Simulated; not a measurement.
## PaIr3, space group Pm-3m: a scan of one input key, step by step

With the program, Python API.

Interactive session:
```pycon
>>> import dft
>>> import pandas as pd
>>> lattice = dft.Lattice.of(
...     [4.047, 0.0, 0.0],
...     [0.0, 4.047, 0.0],
...     [0.0, 0.0, 4.047],
... )
>>> sites = [
...     ('Pa', [0.0, 0.0, 0.0]),
...     ('Ir', [0.0, 0.5, 0.5]),
...     ('Ir', [0.5, 0.0, 0.5]),
...     ('Ir', [0.5, 0.5, 0.0]),
... ]
>>> pair3 = dft.Crystal(lattice=lattice)
>>> for symbol, position in sites:
...     pair3 = pair3.atom(symbol, position)
...
>>> job = (
...     pair3.calculation()
...     .functional(dft.Functional.PBESOL)
...     .basis(21 * dft.Ha)
...     .kpoints(6)
...     .occupations('cold', width=0.15)
...     .band_table()
... )
>>> typed = job.input()
>>> rows = []
>>> for value in [4, 6, 9]:
...     edited = typed.set(dft.key.basis.ecutrho_ratio, value)
...     data = dft.Session.from_dict(edited).plan().execute().report
...     rows.append((value, data['free_energy_ev'], data['n_iterations'], len(data['eigenvalues_ev'][0]) if 'eigenvalues_ev' in data else 0))
...

>>> print(pd.DataFrame(rows, columns=['density ratio', 'F eV', 'iterations', 'bands listed']).round(4).to_string(index=False))
 density ratio        F eV  iterations  bands listed
             4 -48867.2636           6            42
             6 -48867.2636           6            42
             9 -48867.2636           6            42
```

Caveats:
- Total energies depend on the potentials; only differences at equal settings carry meaning. A total without «per atom» is that of the cell as typed.
- Open f shells: without a Hubbard U, without spin-orbit coupling, without spin; the state reached hangs on the start and needn't be the lowest.
- For a metal this k-point mesh is coarse: on a finer one energies can move by several to tens of meV an atom and pressures by half a GPa or more, differences at one mesh by less.
- The starting cell is as deposited in a crystallographic database; the results hold for this polymorph, which needn't be the stable one.
- Timing: 4.1 s on 1 thread of AMD EPYC 9R45 96-Core Processor (Zen 5), with other jobs on the host, peak memory 0.6 GiB.

(Lines on the test bed's own set-up are left out of the output.)
